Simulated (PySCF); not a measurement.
# CF3C(O)NH2: NMR shifts at several levels of theory

How much do the NMR shifts of CF3C(O)NH2 (`NC(=O)C(F)(F)F`) depend on the level of theory, and what does each level cost?

The runs use PySCF 2.14.0, with density-fitted response routines of our own; the level of theory stands in each step. All values are computed, except where a source is named. Atoms count from 0, in the outputs and in this text.

**What was measured.**

From G. Saielli, R. Bini, A. Bagno, Computational 19F NMR. 2. Organic compounds, RSC Adv. 2014, ESI (exp. from Berger-Braun-Kalinowski 1994 and Everett 1995): ¹⁹F shift of F4, F5, F6 against CFCl3 (phase not stated) -76.8 ppm.

How close the calculation comes is told below.

### 1 The starting structure

9 atoms, charge 0, multiplicity 1; geometry from: GFN2-xTB.

Bonds of the start (Å): N0–C1 1.34, C1–O2 1.20, C1–C3 1.56, C3–F4 1.32, C3–F5 1.34, C3–F6 1.35, N0–H7 1.01, N0–H8 1.01.

### 2 Relaxing the molecule at PBE0-D3(BJ)/def2-SVP

What the job is given:

```
{"job": {"xc": "PBE0", "basis": "def2-SVP", "d3": "d3bj", "grid": 1, "kind": "geom"}, "charge": 0, "multiplicity": 1}
N      1.264327    -0.452000    -0.166749
C      0.419469     0.580344    -0.030386
O      0.707383     1.743810    -0.011605
C     -1.053018     0.086647     0.121973
F     -1.933988     1.075168     0.097066
F     -1.213280    -0.582390     1.277637
F     -1.377728    -0.777999    -0.858114
H      2.248056    -0.259233    -0.270172
H      0.952340    -1.408353    -0.184829
```

Output:

```text
step   0  E = -506.05462877  max force = 0.014918
step   1  E = -506.05513259  max force = 0.006185
step   2  E = -506.05571446  max force = 0.003971
step   3  E = -506.05580369  max force = 0.002428
step   4  E = -506.05582479  max force = 0.002059
step   5  E = -506.05589480  max force = 0.000894
step   6  E = -506.05596569  max force = 0.001256
step   7  E = -506.05618735  max force = 0.002702
step   8  E = -506.05603383  max force = 0.003940
step   9  E = -506.05637005  max force = 0.002471
step  10  E = -506.05642892  max force = 0.001927
step  11  E = -506.05649744  max force = 0.001622
step  12  E = -506.05653490  max force = 0.001647
step  13  E = -506.05657788  max force = 0.000922
step  14  E = -506.05659010  max force = 0.000242
optimisation converged
```

Run time: 58 s. Hardware: 1 thread, shared host.

Relaxation path: (the energy doesn't fall at every step)

| step | energy from step 0 (eV) | largest force component (eV/Å) |
| --- | --- | --- |
| 0 | 0.0000 | 0.7671 |
| 1 | -0.0137 | 0.3180 |
| 2 | -0.0295 | 0.2042 |
| 3 | -0.0320 | 0.1249 |
| 4 | -0.0325 | 0.1059 |
| 5 | -0.0345 | 0.0460 |
| 6 | -0.0364 | 0.0646 |
| 7 | -0.0424 | 0.1389 |
| 8 | -0.0382 | 0.2026 |
| 9 | -0.0474 | 0.1271 |
| 10 | -0.0490 | 0.0991 |
| 11 | -0.0508 | 0.0834 |
| 12 | -0.0519 | 0.0847 |
| 13 | -0.0530 | 0.0474 |
| 14 | -0.0534 | 0.0124 |

Distances of close pairs at the start and the end, largest changes first:

| bond | before (Å) | after (Å) | change (Å) |
| --- | --- | --- | --- |
| C3–F5 | 1.345 | 1.328 | -0.017 |
| C1–C3 | 1.561 | 1.544 | -0.016 |
| C1–O2 | 1.199 | 1.205 | +0.007 |
| N0–C1 | 1.341 | 1.348 | +0.007 |
| N0–H7 | 1.008 | 1.012 | +0.004 |
| N0–H8 | 1.006 | 1.010 | +0.004 |
| C3–F6 | 1.347 | 1.344 | -0.003 |
| C3–F4 | 1.324 | 1.322 | -0.002 |

The end geometry stands in the next job.

| at the end point | value |
| --- | --- |
| point group (found at 0.08 Å tolerance) | C1 |
| rotational constants (GHz, main isotopes) | 3.808, 2.521, 2.062 |
| dipole moment (D) | 3.93 |

### 3 NMR shieldings: PBE0/def2-SVP

What the job is given:

```
{"job": {"kind": "nmr", "xc": "PBE0", "basis": "def2-SVP", "pop": true}, "charge": 0, "multiplicity": 1}
N      1.205346    -0.646114    -0.166631
C      0.482732     0.449968     0.137453
O      0.917553     1.518641     0.486644
C     -1.044556     0.241400     0.048179
F     -1.609083     1.236633    -0.613783
F     -1.563530     0.194209     1.269540
F     -1.359304    -0.906901    -0.574731
H      2.213819    -0.584379    -0.110741
H      0.770743    -1.496941    -0.493989
```

Method: GIAO PBE0/def2-SVP NMR shielding, non-relativistic, gas phase.

Output:

```text
coarse grid: 8824 points
cycle   1  E = -505.7144911444  dE =  1.353e+00  |g| = 1.195e+00  |ddm| = 3.280e+00
cycle   2  E = -504.8761065589  dE =  8.384e-01  |g| = 2.415e+00  |ddm| = 3.104e+00
cycle   3  E = -505.9616537815  dE = -1.086e+00  |g| = 3.387e-01  |ddm| = 2.392e+00
cycle   4  E = -505.9808687503  dE = -1.921e-02  |g| = 1.314e-01  |ddm| = 3.648e-01
cycle   5  E = -505.9840557692  dE = -3.187e-03  |g| = 2.047e-02  |ddm| = 1.116e-01
cycle   6  E = -505.9841432059  dE = -8.744e-05  |g| = 7.124e-03  |ddm| = 2.187e-02
cycle   7  E = -505.9841535035  dE = -1.030e-05  |g| = 1.878e-03  |ddm| = 5.679e-03
cycle   8  E = -505.9841541452  dE = -6.417e-07  |g| = 4.975e-04  |ddm| = 2.089e-03
final grid: 90176 points
cycle   9  E = -506.0516252041  dE = -1.289e-05  |g| = 1.105e-02  |ddm| = 1.977e-02
cycle  10  E = -506.0515533166  dE =  7.189e-05  |g| = 2.214e-02  |ddm| = 2.494e-02
cycle  11  E = -506.0516483425  dE = -9.503e-05  |g| = 1.559e-03  |ddm| = 1.806e-02
cycle  12  E = -506.0516487862  dE = -4.438e-07  |g| = 1.613e-04  |ddm| = 1.399e-03
cycle  13  E = -506.0516487901  dE = -3.886e-09  |g| = 6.861e-05  |ddm| = 1.835e-04
cycle  14  E = -506.0516487909  dE = -8.069e-10  |g| = 1.919e-05  |ddm| = 6.352e-05
converged SCF energy = -506.0516487909

GIAO shielding tensors (ppm)
atom      isotropic    diamagn.    paramagn.     s11        s22        s33       span
  0 N      170.248     318.106    -147.858     74.453    194.930    241.362    166.909
  1 C       39.782     255.861    -216.079    -50.117     67.078    102.385    152.502
  2 O      -39.915     393.525    -433.440   -314.548   -178.355    373.157    687.706
  3 C       75.630     247.289    -171.659     61.173     75.135     90.583     29.410
  4 F      289.406     468.510    -179.104    220.201    295.257    352.760    132.560
  5 F      283.778     469.757    -185.979    212.523    284.939    353.872    141.349
  6 F      294.969     474.788    -179.819    220.043    288.359    376.504    156.460
  7 H       27.201      29.915      -2.714     22.659     23.520     35.424     12.765
  8 H       25.965      32.410      -6.445     20.186     27.006     30.703     10.517
```

Wall time 7.5 s (1 thread, shared host).

The references, computed at this level on geometries of the same kind, shield at (ppm): ¹H TMS 31.34, ¹³C TMS 193.7, ¹⁹F CFCl3 214.6, ¹⁵N NH3 269.8, ¹⁷O H2O 343.0. Their shielding less the atom's gives the shift. The references are single molecules in the gas phase, so shifts against H2O, NH3, PH3, H3PO4 or CFCl3 are not on the usual liquid scales and can be off by tens of ppm. Atoms listed in one row are averaged.

| atoms | environment | σ (ppm) | δ (ppm) | measured |
| --- | --- | --- | --- | --- |
| C1 | amide carbonyl carbon | 39.8 | 153.9 | – |
| C3 | CF3 carbon | 75.6 | 118.1 | – |
| H8 | hydrogen on an amide-type nitrogen | 25.97 | 5.38 | – |
| H7 | hydrogen on an amide-type nitrogen | 27.20 | 4.14 | – |
| N0 | amide-type nitrogen | 170.2 | 99.6 | – |
| O2 | amide-type carbonyl oxygen | -39.9 | 383.0 | – |
| F4, F5, F6 | fluorine of a CF3 group | 289.4 | -74.7 | -76.8 |

Sources of the measured values: G. Saielli, R. Bini, A. Bagno, Computational 19F NMR. 2. Organic compounds, RSC Adv. 2014, ESI (exp. from Berger-Braun-Kalinowski 1994 and Everett 1995), against CFCl3.

The run also stored atomic charges by several schemes (e):

| atoms | Mulliken | IAO | Hirshfeld | ESP fit |
| --- | --- | --- | --- | --- |
| N0 | -0.15 | -0.48 | -0.16 | -0.78 |
| C1 | 0.05 | 0.39 | 0.14 | 0.55 |
| O2 | -0.24 | -0.45 | -0.28 | -0.48 |
| C3 | 0.54 | 0.76 | 0.25 | 0.44 |
| F4, F5, F6 | -0.17 | -0.27 | -0.08 | -0.16 |

Mayer bond orders: N0–C1 1.26, C1–O2 2.09, C1–C3 0.87, C3–F4 1.15, C3–F5 1.13, C3–F6 1.08.

### 4 Nuclear shieldings: PBE0/def2-TZVP

Same as in step 3 but for these lines:

```diff
@@ -1,2 +1,2 @@
-{"job": {"kind": "nmr", "xc": "PBE0", "basis": "def2-SVP", "pop": true}, "charge": 0, "multiplicity": 1}
+{"job": {"kind": "nmr", "xc": "PBE0", "basis": "def2-TZVP", "pop": true}, "charge": 0, "multiplicity": 1}
 N      1.205346    -0.646114    -0.166631
```

Level: GIAO PBE0/def2-TZVP NMR shielding, non-relativistic, gas phase.

Output:

```text
coarse grid: 8824 points
cycle   1  E = -506.3923504205  dE =  1.402e+00  |g| = 1.206e+00  |ddm| = 2.528e+00
cycle   2  E = -505.5449515626  dE =  8.474e-01  |g| = 2.473e+00  |ddm| = 2.200e+00
cycle   3  E = -506.6259585574  dE = -1.081e+00  |g| = 3.497e-01  |ddm| = 1.740e+00
cycle   4  E = -506.6450515894  dE = -1.909e-02  |g| = 1.368e-01  |ddm| = 2.616e-01
cycle   5  E = -506.6481597198  dE = -3.108e-03  |g| = 2.280e-02  |ddm| = 9.341e-02
cycle   6  E = -506.6482629045  dE = -1.032e-04  |g| = 7.892e-03  |ddm| = 2.005e-02
cycle   7  E = -506.6482750800  dE = -1.218e-05  |g| = 2.041e-03  |ddm| = 5.138e-03
cycle   8  E = -506.6482757785  dE = -6.985e-07  |g| = 5.891e-04  |ddm| = 1.844e-03
final grid: 90176 points
cycle   9  E = -506.6517393646  dE = -6.398e-05  |g| = 1.062e-02  |ddm| = 4.007e-02
cycle  10  E = -506.6516755265  dE =  6.384e-05  |g| = 2.135e-02  |ddm| = 1.626e-02
cycle  11  E = -506.6517591797  dE = -8.365e-05  |g| = 1.525e-03  |ddm| = 1.234e-02
cycle  12  E = -506.6517595804  dE = -4.007e-07  |g| = 3.856e-04  |ddm| = 1.264e-03
cycle  13  E = -506.6517596019  dE = -2.143e-08  |g| = 1.195e-04  |ddm| = 2.265e-04
cycle  14  E = -506.6517596039  dE = -2.087e-09  |g| = 2.310e-05  |ddm| = 8.285e-05
cycle  15  E = -506.6517596040  dE = -8.595e-11  |g| = 1.046e-05  |ddm| = 1.884e-05
converged SCF energy = -506.6517596040

GIAO shielding tensors (ppm)
atom      isotropic    diamagn.    paramagn.     s11        s22        s33       span
  0 N      158.649     320.553    -161.904     62.146    179.594    234.208    172.062
  1 C       25.253     249.089    -223.836    -72.748     57.608     90.900    163.649
  2 O      -64.212     396.275    -460.487   -326.355   -213.014    346.734    673.089
  3 C       63.665     244.267    -180.602     48.081     63.783     79.130     31.049
  4 F      265.370     466.287    -200.917    190.468    263.781    341.861    151.394
  5 F      258.920     467.594    -208.673    181.839    252.067    342.855    161.016
  6 F      269.446     471.294    -201.848    187.445    262.082    358.811    171.366
  7 H       27.000      29.673      -2.672     23.295     23.406     34.300     11.004
  8 H       25.861      31.179      -5.319     20.399     27.060     30.124      9.725
```

Wall time 23 s (1 thread, shared host).

This run: δ C1 161.4, C3 123.0, N0 107.3, O2 396.8, H8 5.62, H7 4.48 ppm.

### 5 Shielding tensors: PBE0/cc-pVDZ

Same as in step 4 but for these lines:

```diff
@@ -1,2 +1,2 @@
-{"job": {"kind": "nmr", "xc": "PBE0", "basis": "def2-TZVP", "pop": true}, "charge": 0, "multiplicity": 1}
+{"job": {"kind": "nmr", "xc": "PBE0", "basis": "cc-pVDZ", "pop": true}, "charge": 0, "multiplicity": 1}
 N      1.205346    -0.646114    -0.166631
```

Level: GIAO PBE0/cc-pVDZ NMR shielding, non-relativistic, gas phase.

Output:

```text
coarse grid: 8824 points
cycle   1  E = -506.1885957986  dE =  1.431e+00  |g| = 1.199e+00  |ddm| = 5.525e+00
cycle   2  E = -505.3424140796  dE =  8.462e-01  |g| = 2.427e+00  |ddm| = 4.221e+00
cycle   3  E = -506.4342575879  dE = -1.092e+00  |g| = 3.430e-01  |ddm| = 2.904e+00
cycle   4  E = -506.4540010402  dE = -1.974e-02  |g| = 1.314e-01  |ddm| = 5.461e-01
cycle   5  E = -506.4571636157  dE = -3.163e-03  |g| = 2.192e-02  |ddm| = 1.729e-01
cycle   6  E = -506.4572670310  dE = -1.034e-04  |g| = 7.142e-03  |ddm| = 4.181e-02
cycle   7  E = -506.4572773352  dE = -1.030e-05  |g| = 1.996e-03  |ddm| = 9.825e-03
cycle   8  E = -506.4572780573  dE = -7.220e-07  |g| = 5.056e-04  |ddm| = 2.812e-03
final grid: 90176 points
cycle   9  E = -506.4619240509  dE = -1.845e-05  |g| = 1.076e-02  |ddm| = 4.428e-02
cycle  10  E = -506.4618595451  dE =  6.451e-05  |g| = 2.120e-02  |ddm| = 3.564e-02
cycle  11  E = -506.4619460221  dE = -8.648e-05  |g| = 1.791e-03  |ddm| = 2.400e-02
cycle  12  E = -506.4619466148  dE = -5.927e-07  |g| = 1.907e-04  |ddm| = 2.421e-03
cycle  13  E = -506.4619466199  dE = -5.094e-09  |g| = 8.791e-05  |ddm| = 3.646e-04
cycle  14  E = -506.4619466212  dE = -1.290e-09  |g| = 2.128e-05  |ddm| = 1.403e-04
cycle  15  E = -506.4619466212  dE = -8.515e-11  |g| = 7.853e-06  |ddm| = 3.680e-05
converged SCF energy = -506.4619466212

GIAO shielding tensors (ppm)
atom      isotropic    diamagn.    paramagn.     s11        s22        s33       span
  0 N      172.745     317.463    -144.718     78.711    195.714    243.812    165.101
  1 C       43.550     254.145    -210.595    -46.899     70.188    107.361    154.260
  2 O      -35.441     399.711    -435.151   -299.830   -169.980    363.488    663.318
  3 C       79.300     249.268    -169.968     65.305     78.364     94.232     28.928
  4 F      287.418     469.258    -181.840    221.067    289.665    351.523    130.456
  5 F      281.176     470.372    -189.197    213.285    279.066    351.177    137.892
  6 F      293.688     474.318    -180.630    219.281    284.907    376.876    157.595
  7 H       27.237      30.198      -2.961     22.876     23.639     35.195     12.320
  8 H       26.009      32.807      -6.798     20.129     27.105     30.793     10.663
```

It took 8.3 s on 1 thread, shared host.

This run: δ C1 153.2, C3 117.5, N0 100.4, O2 378.8, H8 5.28, H7 4.05 ppm.

[end of part 1 of 2]
